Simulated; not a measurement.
# C2H5ClF2Si: a spread of methods and bases, part 2 of 2

Gaussian basis; the settings change from run to run. The steps go on from the part before.

### Step 7. r2SCAN0/6-31G*

Options: unrestricted orbitals, D4 dispersion.

The input, in.yaml:

```yaml
crystal:
  periodic: [false, false, false]
  atoms:
    - {symbol: C, position_ang: [0.335612, -0.977561, -1.037821]}
    - {symbol: C, position_ang: [0.703033, 0.000616, 0.078846]}
    - {symbol: Si, position_ang: [-0.753967, 0.824695, 0.840908]}
    - {symbol: F, position_ang: [-1.751601, -0.240285, 1.456106]}
    - {symbol: F, position_ang: [-1.581382, 1.631021, -0.242217]}
    - {symbol: Cl, position_ang: [-0.236795, 2.118098, 2.317898]}
    - {symbol: H, position_ang: [-0.190734, -0.474679, -1.851701]}
    - {symbol: H, position_ang: [1.230724, -1.440283, -1.458062]}
    - {symbol: H, position_ang: [-0.310043, -1.778022, -0.670769]}
    - {symbol: H, position_ang: [1.369496, 0.786368, -0.292216]}
    - {symbol: H, position_ang: [1.250956, -0.506966, 0.879727]}
basis:
  gaussian: {orbitals: "6-31G*"}
magnetization: {spin_polarized: true, initial_magnetization: 0}
hamiltonian: {xc: {name: r2SCAN0}, dispersion: d4}
output: {forces: true}
```

Run with:

```bash
> dft run in.yaml --threads 4 --pin off --events-out ev --progress --plain --max-ram 10444MiB
```

The program printed:

```text
Functional definition: r2SCAN0
  name "r2SCAN0"
  cite "Bursch, Neugebauer, Ehlert & Grimme, J. Chem. Phys. 156, 134105 (2022) doi:10.1063/5.0086040"
  cite "Furness, Kaplan, Ning, Perdew & Sun, J. Phys. Chem. Lett. 11, 8208 (2020) doi:10.1021/acs.jpclett.0c02405"
  cite "Furness, Kaplan, Ning, Perdew & Sun, J. Phys. Chem. Lett. 11, 9248 (2020) doi:10.1021/acs.jpclett.0c03077"
  parent r2scan
  parameter a = 0.25
  parameter k0 = 0.174
  parameter k1 = 0.065
  parameter a1 = 4.9479
  exchange = (1 - a)*r2scan_x(k0 = k0, k1 = k1, a1 = a1) + a*exact_x
  correlation = r2scan_c
1026 factors; integrals over basis functions are off by at most 7.4e-4 eV
mean field evaluation 1: about -27982.6813 eV, gradient 3.6e1 eV
mean field evaluation 2: about -27981.6658 eV, gradient 4.1e1 eV
mean field evaluation 4: about -27987.7304 eV, gradient 1.0e0 eV
mean field evaluation 8: about -27987.9898 eV, gradient 7.1e-2 eV
mean field evaluation 16: about -27987.9898 eV, gradient 4.1e-5 eV
mean field -27987.98981941 eV, -1028.5396549226 hartree, gradient 4.1e-5 eV, S^2 0.000000; 0 other end points of the search recorded, 0 dependent functions left out
the calculation of the forces begins
reference -27987.98982789 eV, -1028.5396552341 hartree; 33, 33 occupied and 75, 75 virtual orbitals, 1026 factors
Total energy: -27988.06741786 eV, -1028.5425066130 hartree
Atom 0 at     0.335612    -0.977561    -1.037821 Å, force    -0.034472    -0.049646    -0.058306 eV/Å
Atom 1 at     0.703033     0.000616     0.078846 Å, force     0.095509     0.105494     0.125992 eV/Å
Atom 2 at    -0.753967     0.824695     0.840908 Å, force     0.070502    -0.078107    -0.079258 eV/Å
Atom 3 at    -1.751601    -0.240285     1.456106 Å, force    -0.115944    -0.144244     0.108321 eV/Å
Atom 4 at    -1.581382     1.631021    -0.242217 Å, force    -0.090669     0.132051    -0.142337 eV/Å
Atom 5 at    -0.236795     2.118098     2.317898 Å, force     0.050003     0.040033     0.049214 eV/Å
Atom 6 at    -0.190734    -0.474679    -1.851701 Å, force     0.018020     0.002430     0.041783 eV/Å
Atom 7 at     1.230724    -1.440283    -1.458062 Å, force    -0.028499     0.023146     0.022715 eV/Å
Atom 8 at    -0.310043    -1.778022    -0.670769 Å, force     0.021394     0.039350     0.008359 eV/Å
Atom 9 at     1.369496     0.786368    -0.292216 Å, force     0.004689    -0.061087    -0.014903 eV/Å
Atom 10 at     1.250956    -0.506966     0.879727 Å, force     0.009466    -0.009419    -0.061580 eV/Å
Dipole moment:     0.392170    -0.270078    -0.258333 e Å
```

It took 6 s on 4 threads of Arm Neoverse V1, shared host.

Largest force 0.214 eV/Å, dipole 2.60 D, ⟨S²⟩ 0.000.

### Step 8. wB97/ANO-RCC-VTZP

This run has unrestricted orbitals, finite nuclei, high accuracy, the search for lower states set to full.

Edit in.yaml of step 7 so:

```diff
@@ -15,5 +15,7 @@
 basis:
-  gaussian: {orbitals: "6-31G*"}
+  gaussian: {orbitals: ANO-RCC-VTZP, nuclear_model: gaussian}
 magnetization: {spin_polarized: true, initial_magnetization: 0}
-hamiltonian: {xc: {name: r2SCAN0}, dispersion: d4}
+hamiltonian: {xc: {name: wB97}}
+accuracy: high
+scf: {lower_state_search: full}
 output: {forces: true}
```

Same command.

The program printed:

```text
Functional definition: wB97
  name "wB97"
  cite "Chai & Head-Gordon, J. Chem. Phys. 128, 084106 (2008) doi:10.1063/1.2834918"
  cite "Becke, J. Chem. Phys. 107, 8554 (1997) doi:10.1063/1.475007"
  parameter omega = 0.4/bohr
  parameter cx1 = 1.13116
  parameter cx2 = -2.74915
  parameter cx3 = 12.0900
  parameter cx4 = -5.71642
  parameter css1 = -2.55352
  parameter css2 = 11.8926
  parameter css3 = -26.9452
  parameter css4 = 17.0927
  parameter cos1 = 3.99051
  parameter cos2 = -17.0066
  parameter cos3 = 1.07292
  parameter cos4 = 8.88211
  # The coefficients of nought are those of the uniform gas.
  exchange = spin_sum(e_x_unif_sr(omega)*poly(b97_u_x, 1, cx1, cx2, cx3, cx4)) + exact_x_lr(omega)
  correlation = spin_sum(e_c_pw_same_spin*poly(b97_u_same, 1, css1, css2, css3, css4))
      + integral(e_c_pw_opposite_spin*poly(b97_u_opposite, 1, cos1, cos2, cos3, cos4))
4880 factors; integrals over basis functions are off by at most 3.6e-9 eV
1041 factors; integrals over basis functions are off by at most 1.5e-9 eV
mean field evaluation 1: about -28054.7065 eV, gradient 3.7e1 eV
mean field evaluation 2: about -28054.7093 eV, gradient 3.7e1 eV
mean field evaluation 4: about -28059.4997 eV, gradient 3.7e0 eV
mean field evaluation 8: about -28059.5512 eV, gradient 4.5e-2 eV
mean field evaluation 16: about -28059.5512 eV, gradient 2.0e-5 eV
mean field -28059.55123028 eV, -1031.1694882658 hartree, gradient 7.5e-8 eV, S^2 0.000000; 0 other end points of the search recorded, 0 dependent functions left out
the calculation of the forces begins
reference -28059.55122834 eV, -1031.1694881944 hartree; 33, 33 occupied and 225, 225 virtual orbitals, 4880 factors
Total energy: -28059.55122834 eV, -1031.1694881944 hartree
Relativity: scalar
Atom 0 at     0.335612    -0.977561    -1.037821 Å, force    -0.006123    -0.078944    -0.087666 eV/Å
Atom 1 at     0.703033     0.000616     0.078846 Å, force     0.042417     0.101406     0.116155 eV/Å
Atom 2 at    -0.753967     0.824695     0.840908 Å, force     0.625200     0.090884     0.162650 eV/Å
Atom 3 at    -1.751601    -0.240285     1.456106 Å, force    -0.330670    -0.358768     0.218832 eV/Å
Atom 4 at    -1.581382     1.631021    -0.242217 Å, force    -0.272269     0.282651    -0.363102 eV/Å
Atom 5 at    -0.236795     2.118098     2.317898 Å, force    -0.018427    -0.031769    -0.036747 eV/Å
Atom 6 at    -0.190734    -0.474679    -1.851701 Å, force    -0.003468     0.006980    -0.002061 eV/Å
Atom 7 at     1.230724    -1.440283    -1.458062 Å, force    -0.017763     0.006575     0.005504 eV/Å
Atom 8 at    -0.310043    -1.778022    -0.670769 Å, force    -0.004355    -0.002338     0.006427 eV/Å
Atom 9 at     1.369496     0.786368    -0.292216 Å, force    -0.008331    -0.019646     0.000181 eV/Å
Atom 10 at     1.250956    -0.506966     0.879727 Å, force    -0.006212     0.002970    -0.020173 eV/Å
Dipole moment:     0.416532    -0.223926    -0.205045 e Å
```

Run time: 5.1 min. Hardware: 4 threads of Arm Neoverse V1, shared host; peak memory 3.6 GiB.

Largest force 0.652 eV/Å, dipole 2.48 D, ⟨S²⟩ 0.000.

### Step 9. wB97/6-31G*

Options: unrestricted orbitals.

Edit in.yaml of step 8 so:

```diff
@@ -15,7 +15,5 @@
 basis:
-  gaussian: {orbitals: ANO-RCC-VTZP, nuclear_model: gaussian}
+  gaussian: {orbitals: "6-31G*"}
 magnetization: {spin_polarized: true, initial_magnetization: 0}
 hamiltonian: {xc: {name: wB97}}
-accuracy: high
-scf: {lower_state_search: full}
 output: {forces: true}
```

The command is unchanged.

The program printed:

```text
Functional definition: wB97
  name "wB97"
  cite "Chai & Head-Gordon, J. Chem. Phys. 128, 084106 (2008) doi:10.1063/1.2834918"
  cite "Becke, J. Chem. Phys. 107, 8554 (1997) doi:10.1063/1.475007"
  parameter omega = 0.4/bohr
  parameter cx1 = 1.13116
  parameter cx2 = -2.74915
  parameter cx3 = 12.0900
  parameter cx4 = -5.71642
  parameter css1 = -2.55352
  parameter css2 = 11.8926
  parameter css3 = -26.9452
  parameter css4 = 17.0927
  parameter cos1 = 3.99051
  parameter cos2 = -17.0066
  parameter cos3 = 1.07292
  parameter cos4 = 8.88211
  # The coefficients of nought are those of the uniform gas.
  exchange = spin_sum(e_x_unif_sr(omega)*poly(b97_u_x, 1, cx1, cx2, cx3, cx4)) + exact_x_lr(omega)
  correlation = spin_sum(e_c_pw_same_spin*poly(b97_u_same, 1, css1, css2, css3, css4))
      + integral(e_c_pw_opposite_spin*poly(b97_u_opposite, 1, cos1, cos2, cos3, cos4))
1239 factors; their error is unknown
398 factors; integrals over basis functions are off by at most 9.3e-6 eV
mean field evaluation 1: about -27989.2428 eV, gradient 3.1e1 eV
mean field evaluation 2: about -27990.2442 eV, gradient 2.9e1 eV
mean field evaluation 4: about -27992.6388 eV, gradient 9.5e-1 eV
mean field evaluation 8: about -27992.5547 eV, gradient 2.1e-1 eV
mean field evaluation 16: about -27992.5549 eV, gradient 3.6e-5 eV
mean field -27992.55489052 eV, -1028.7074181913 hartree, gradient 3.6e-5 eV, S^2 0.000000; 0 other end points of the search recorded, 0 dependent functions left out
the calculation of the forces begins
reference -27992.55488140 eV, -1028.7074178562 hartree; 33, 33 occupied and 75, 75 virtual orbitals, 1239 factors
Total energy: -27992.55488140 eV, -1028.7074178562 hartree
Atom 0 at     0.335612    -0.977561    -1.037821 Å, force     0.009484    -0.035201    -0.037930 eV/Å
Atom 1 at     0.703033     0.000616     0.078846 Å, force     0.066534     0.132823     0.153247 eV/Å
Atom 2 at    -0.753967     0.824695     0.840908 Å, force     0.456313     0.019248     0.066677 eV/Å
Atom 3 at    -1.751601    -0.240285     1.456106 Å, force    -0.420713    -0.491184     0.329821 eV/Å
Atom 4 at    -1.581382     1.631021    -0.242217 Å, force    -0.338260     0.413594    -0.491241 eV/Å
Atom 5 at    -0.236795     2.118098     2.317898 Å, force     0.084426     0.058486     0.072987 eV/Å
Atom 6 at    -0.190734    -0.474679    -1.851701 Å, force    -0.082544     0.095857    -0.107845 eV/Å
Atom 7 at     1.230724    -1.440283    -1.458062 Å, force     0.122257    -0.062219    -0.056274 eV/Å
Atom 8 at    -0.310043    -1.778022    -0.670769 Å, force    -0.101161    -0.107510     0.076464 eV/Å
Atom 9 at     1.369496     0.786368    -0.292216 Å, force     0.108731     0.063553    -0.071420 eV/Å
Atom 10 at     1.250956    -0.506966     0.879727 Å, force     0.094933    -0.087447     0.065512 eV/Å
Dipole moment:     0.377083    -0.271478    -0.261382 e Å
```

Run time: 6.5 s. Hardware: 4 threads of Arm Neoverse V1, shared host.

Largest force 0.726 eV/Å, dipole 2.56 D, ⟨S²⟩ 0.000.

### Step 10. All runs side by side

| level | charge | multiplicity | geometry | functions | energy (eV) | time |
| --- | --- | --- | --- | --- | --- | --- |
| wB97X-V/cc-pVTZ-DK | 0 | 1 | relaxed | 258 | -28054.371 | 11 s |
| CCSD/def2-mTZVP | 0 | 1 | relaxed | 135 | -27951.667 | 7.5 s |
| B2PLYP/def2-mTZVP | 0 | 1 | relaxed | 135 | -27984.569 | 2.6 s |
| wPBEh/pcseg-2 | 0 | 1 | relaxed | 258 | -27985.981 | 2.7 s |
| CAM-B3LYP/6-31++G** | 0 | 3 | shaken | 152 | -27983.107 | 64 s |
| r2SCAN0/6-31G* | 0 | 1 | relaxed | 108 | -27988.067 | 6 s |
| wB97/ANO-RCC-VTZP | 0 | 1 | relaxed | 258 | -28059.551 | 5.1 min |
| wB97/6-31G* | 0 | 1 | relaxed | 108 | -27992.555 | 6.5 s |

### Step 11. Summary of results

What follows sums up all 2 parts.

| quantity | value |
| --- | --- |
| runs | 8 |
| quickest | B2PLYP/def2-mTZVP, 2.6 s |
| slowest | wB97/ANO-RCC-VTZP, 5.1 min |
| spread of total energies, same state and geometry | 107.9 eV |
| dipole, same state and geometry | 2.48 to 2.60 D |

**Reading.** wB97/ANO-RCC-VTZP took 117 times as long as B2PLYP/def2-mTZVP. The jobs differ in tasks and options as well as level. The totals spread over 108 eV; they can't be compared across methods or bases. Some of these runs are scalar-relativistic and others not, which shifts the totals of all-electron atoms past neon by eV; core potentials, where a basis has them, take the core out of the total altogether. At the PBE0-D4/def2-TZVP geometry and in the same state, runs without warnings or point charges leave forces up to 0.73 eV/Å (wB97/6-31G*). At that geometry and state the dipole changes by 5 % between the lowest and highest value.
